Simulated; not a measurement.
# Pb: stress in a strained cell, part 2 of 2

Pb is deformed so: equal xy, yz and zx engineering shear strains of +3 %. What stress and forces result, by LAPW, PAW and all-electron datasets made for the crystal?

DFT PBEsol; a database cell (COD). «Crystal datasets» are all-electron PAW datasets made for this crystal. The steps go on from the part before.

### Step 5. Datasets made for this crystal

File input.yaml:

```yaml
crystal:
  lattice:
    - [3.4800006906, 0.0522000104, 0.0522000104]
    - [-1.6947938102, 2.987668998, 0.0191065299]
    - [0.08385, 0.08385, 5.59]
  atoms:
    - { symbol: Pb, position: [0.3333333333, 0.6666666667, 0.25] }
    - { symbol: Pb, position: [0.6666666667, 0.3333333333, 0.75] }
kpoints:
  mp_grid: { grid: [12, 12, 7] }
scf:
  occupations: { method: fermi_dirac, width: 0.05 }
hamiltonian:
  xc: pbesol
  pseudopotentials: { kind: all_electron, datasets: crystal }
output:
  forces: true
  stress: true
  eigenvalues: true
  efg: { contact_densities: true }
```

Launch:

```bash
dft run input.yaml --threads 1 --pin off --max-ram 3072MiB --backend cpu --events-out ev --progress --plain --runs-dir out
```

What it wrote:

```text
hamiltonian.pseudopotentials.datasets: crystal makes datasets for this crystal and solves the spheres of its atoms anew in each pass: cutoff 260.0 eV, the density's 1040.0 eV; for an error of 0.50 meV an atom under PBE, 1.0 meV for the cell; an energy difference from a run of another recipe may be off by several times the error for the cell, under r2SCAN by more, where some 0.1 meV an atom stays at smaller errors; Pb in spheres of 1.376 Å, 14 of its electrons in bands
band count auto-derived: 20 (N_el = 28.0; filled up to band 14; 18 by the electrons, moments and atoms)
Pb: output.efg is read without spin–orbit coupling, which moves field gradients at and beside such atoms by some per cent and up to a factor of two; PAW files take it under magnetization.noncollinear and magnetization.spin_orbit
Engine: dft
Pseudopotentials: kind: all_electron
Pseudopotential: Pb, paw, valence charge 14, recommended cutoff 260 eV (normal), Koelling and Harmon's equation, gaussian nucleus
Functional definition: PBEsol
  exchange = pbesol_x
  correlation = pbesol_c
Crystal: 2 atoms, lattice volume = 58.588 Å³
Basis set: ecut = 260 eV, 563 PW (Γ), exchange–correlation on 40×40×60 points (8 copies of the dense FFT grid, shifted against one another)
Bands: 20, of which v1, the nominal top of the filled ones, is band 14 counted from 1 (13 counted from 0)
Symmetry: 2 space group operations
Space group: P-1 (ITA 2), of the structure as read, at distance tolerance 3.9e-5 Å
k-points: 506 of 1008
Non-local potential: Pb, projectors of the file, l = 0: 1, l = 1: 1, l = 2: 2
PAW form: soft (Blöchl's): semilocal exchange-correlation on the pseudo side does not see the compensation charge
PAW one-centre angular grid: Pb, 590 points (default); XC on its mesh's 1809 points in the sphere
Initial density: superposition of atomic densities (neutral atoms: chi_scale 0, normalization atom)
Initial wavefunctions: pseudopotential atomic-orbital guess
Functional: x = pbesol(κ = 0.804, μ = 0.12345679012345678), c = pbesol(β = 0.046)
iter 1 solved again at ethr=3.52e-4 eV; its pass at ethr=1.00e-1 eV (dr2=9.85e-2 eV) is discarded
SCF iter   1: F=—  HF=-1135830.337982 eV  |F-HF|=—  |Δ(HF+E_count)|=         —  Δρ=1.04e-2  dr2=9.39e-2  ethr=3.52e-4  ⟨swp⟩=4.8  Hψ=59365  notcnv=0
preconditioner: auto → Kerker (q_TF=auto, 2.412 Å⁻¹)  [metal: Δε(μ)=0.011 eV  Ē_g=18.258 eV  σ=0.050 eV  W_gap=0.05  n_scr=22 (ndim 8)  ℏωp=25.7 eV  f_vac=0.000  D(μ)=1.24/eV (n_scr^D=2)]
SCF iter   2: F=—  HF=-1135830.306065 eV  |F-HF|=—  |Δ(HF+E_count)|=   3.19e-2  Δρ=6.78e-3  dr2=4.15e-2  ethr=3.35e-4  ⟨swp⟩=2.2  Hψ=18888  notcnv=0  defer=26
iter 3 solved again at ethr=6.67e-6 eV; its pass at ethr=1.48e-4 eV (dr2=1.87e-3 eV) is discarded
SCF iter   3: F=—  HF=-1135830.280558 eV  |F-HF|=—  |Δ(HF+E_count)|=   2.55e-2  Δρ=1.52e-3  dr2=1.81e-3  ethr=6.67e-6  ⟨swp⟩=2.0  Hψ=39050  notcnv=0
SCF iter   4: F=—  HF=-1135830.280519 eV  |F-HF|=—  |Δ(HF+E_count)|=   3.88e-5  Δρ=8.97e-4  dr2=5.17e-4  ethr=6.45e-6  ⟨swp⟩=3.0  Hψ=19645  notcnv=0
SCF iter   5: F=—  HF=-1135830.280707 eV  |F-HF|=—  |Δ(HF+E_count)|=   1.88e-4  Δρ=1.45e-4  dr2=8.59e-6  ethr=1.85e-6  ⟨swp⟩=3.0  Hψ=29836  notcnv=0
SCF iter   6: F=—  HF=-1135830.280704 eV  |F-HF|=—  |Δ(HF+E_count)|=   3.53e-6  Δρ=5.80e-5  dr2=1.55e-6  ethr=3.07e-8  ⟨swp⟩=3.0  Hψ=18469  notcnv=0
SCF iter   7: F=—  HF=-1135830.280704 eV  |F-HF|=—  |Δ(HF+E_count)|=  2.33e-10  Δρ=1.01e-5  dr2=6.42e-8  ethr=5.53e-9  ⟨swp⟩=3.0  Hψ=18298  notcnv=0
SCF iter   8: F=-1135830.280704 eV  HF=-1135830.280704 eV  |F-HF|=3.03e-9  |Δ(HF+E_count)|=   1.28e-8  Δρ=3.38e-6  dr2=6.73e-9  ethr=2.29e-10  ⟨swp⟩=3.0  Hψ=19879  notcnv=0
SCF 1 converged in 8 iterations: F = -1135830.280704 eV  dr2 = 6.73e-9
  Residual-converged pass: ⟨swp⟩=3.0  Hψ=21421  notcnv=0  max |occ|·‖R‖ = 5.2e-6 eV (tolerance 5.3e-6 eV)  dr2=6.76e-9  dr2_onsite=5.57e-9  max |Δocc| = 6.3e-10
SCF converged after 8 iterations
Free energy (F): -1135830.280704 eV
Harris-Foulkes:  -1135830.280704 eV  (|F-HF|=3.03e-9)
Internal energy: -1135830.270431 eV  (E = F + TS)
E sigma→0 (E₀):  -1135830.275568 eV
Entropy (-TS):   -0.010273 eV (-5.136 meV/atom)
Past the cutoff: the bands carry plane waves up to 1.75 times it, of which those up to 1.5 times it add -0.000348 eV an atom, each by itself; the spheres take 0.000695 eV an atom off the energy for waves past 1.75 times it
By the cutoff:   a pressure is off by up to 0.009 GPa (1.2 times the spheres' own share and the shells' term, over an atom's volume, and 0.004 GPa: a bound that held against runs at twice the plane waves)
Past the cutoffs: a stress includes 0.0005 GPa for waves and charges beyond them, in addition to the slope of what the spheres take
In the spheres:  the bands' charges fall short by 8.0e-7 e at most (sound up to 1e-3)
Fermi energy:    16.132118 eV
--- Per-component energies (eV) ---
  The terms above E_closure are by the made datasets' own strengths, without shells solved beside the bands.
--- Forces (eV/Å), atoms counted from 1 ---
  atom   1  Pb    -0.00765880     0.00137818     0.00637936
  atom   2  Pb     0.00765880    -0.00137818    -0.00637936
  max |Σ_I F_I| component: 0.00e0 eV/Å
--- Stress (GPa, compression-positive) ---
        0.808781      -0.345318      -0.403803
       -0.345318       0.903896      -0.419680
       -0.403803      -0.419680       1.425445
  P = ⅓ Tr σ = 1.0460 GPa (10.460 kbar)
--- PAW observables at the nuclei: V_zz in 10²¹ V/m², potentials from the cell's mean, atoms counted from 1 ---
  atom   1  Pb V_zz =    +3.861503   η = 0.7498   by run symmetry: allowed
            electrostatic potential = -17479.531713 V   contact ρ = 16500249.275097 e/Å³
  atom   2  Pb V_zz =    +3.861503   η = 0.7498   by run symmetry: allowed
            electrostatic potential = -17479.531713 V   contact ρ = 16500249.275097 e/Å³
--- Band table (eV; the first three rows and the last of 506) ---
  k-point 0: bands = ["-0.9167", "-0.8735", "-0.8665", "-0.8410", "-0.8189", "-0.7975", "-0.7791", "-0.7777", "-0.5885", "-0.5785", "4.1612", "8.1624", "11.8113", "21.5252", "21.9119", "23.3569", "23.8130", "24.3166"]
  k-point 1: bands = ["-0.9135", "-0.8861", "-0.8622", "-0.8450", "-0.8336", "-0.8021", "-0.7625", "-0.7535", "-0.5931", "-0.5828", "4.2659", "7.6627", "12.5298", "21.6015", "21.9914", "22.9633", "23.2955", "23.7254"]
  k-point 2: bands = ["-0.9076", "-0.8955", "-0.8659", "-0.8535", "-0.8467", "-0.8173", "-0.7249", "-0.7114", "-0.6073", "-0.5964", "4.5810", "6.7297", "14.1165", "20.6570", "21.8191", "22.2162", "23.0417", "23.4709"]
  k-point 505: bands = ["-0.9618", "-0.9582", "-0.9099", "-0.8988", "-0.7642", "-0.6965", "-0.5915", "-0.5648", "-0.5551", "-0.5426", "8.5390", "8.8985", "12.2006", "12.6308", "18.8902", "19.2915", "19.6236", "20.3018"]
```

Run time: 55 s. Hardware: 1 thread of Arm Neoverse V2, shared host; peak memory 1.3 GiB.

In short: pressure 1.05 GPa; no gap; largest force 0.010 eV/Å; Vzz Pb1 3.86 (η = 0.75) (10²¹ V/m²).

### Step 6. Side by side

Stress (GPa, compression positive):

```csv
method,xx,yy,zz,yz,xz,xy
LAPW,0.81,0.90,1.43,-0.42,-0.40,-0.35
PAW,0.80,0.89,1.42,-0.42,-0.40,-0.35
crystal datasets,0.81,0.90,1.43,-0.42,-0.40,-0.35
```

Forces (eV/Å):

```csv
atom,LAPW x,LAPW y,LAPW z,PAW x,PAW y,PAW z,crystal datasets x,crystal datasets y,crystal datasets z
Pb1,-0.008,0.001,0.006,-0.008,0.001,0.006,-0.008,0.001,0.006
Pb2,0.008,-0.001,-0.006,0.008,-0.001,-0.006,0.008,-0.001,-0.006
```

| method | pressure (GPa) | largest force (eV/Å) | Vzz Pb1 (10²¹ V/m²) | SCF cycles, all passes |
| --- | --- | --- | --- | --- |
| LAPW | 1.05 | 0.010 | – | 6 |
| PAW | 1.04 | 0.010 | 3.82 | 7 |
| crystal datasets | 1.05 | 0.010 | 3.86 | 8 |

### Step 7. What came out

This closing draws on all 2 parts.

```
                                 quantity                                           value
                                 pressure  LAPW 1.05, PAW 1.04, crystal datasets 1.05 GPa
largest shear or deviatoric stress (LAPW)                                        0.42 GPa
```

In words: The largest part of the stress beyond the pressure is 0.42 GPa in size, in the yz component; the atoms are carried along and not relaxed. No run of the undeformed cell stands beside it, so the pressure holds what the given cell had before the change. PAW: stress within 0.01 GPa of LAPW. Crystal datasets: stress within 0.01 GPa of LAPW. Spin-orbit coupling is left out, though the cell holds Pb; in elements this heavy it can shift bands and gaps by tenths of an eV.
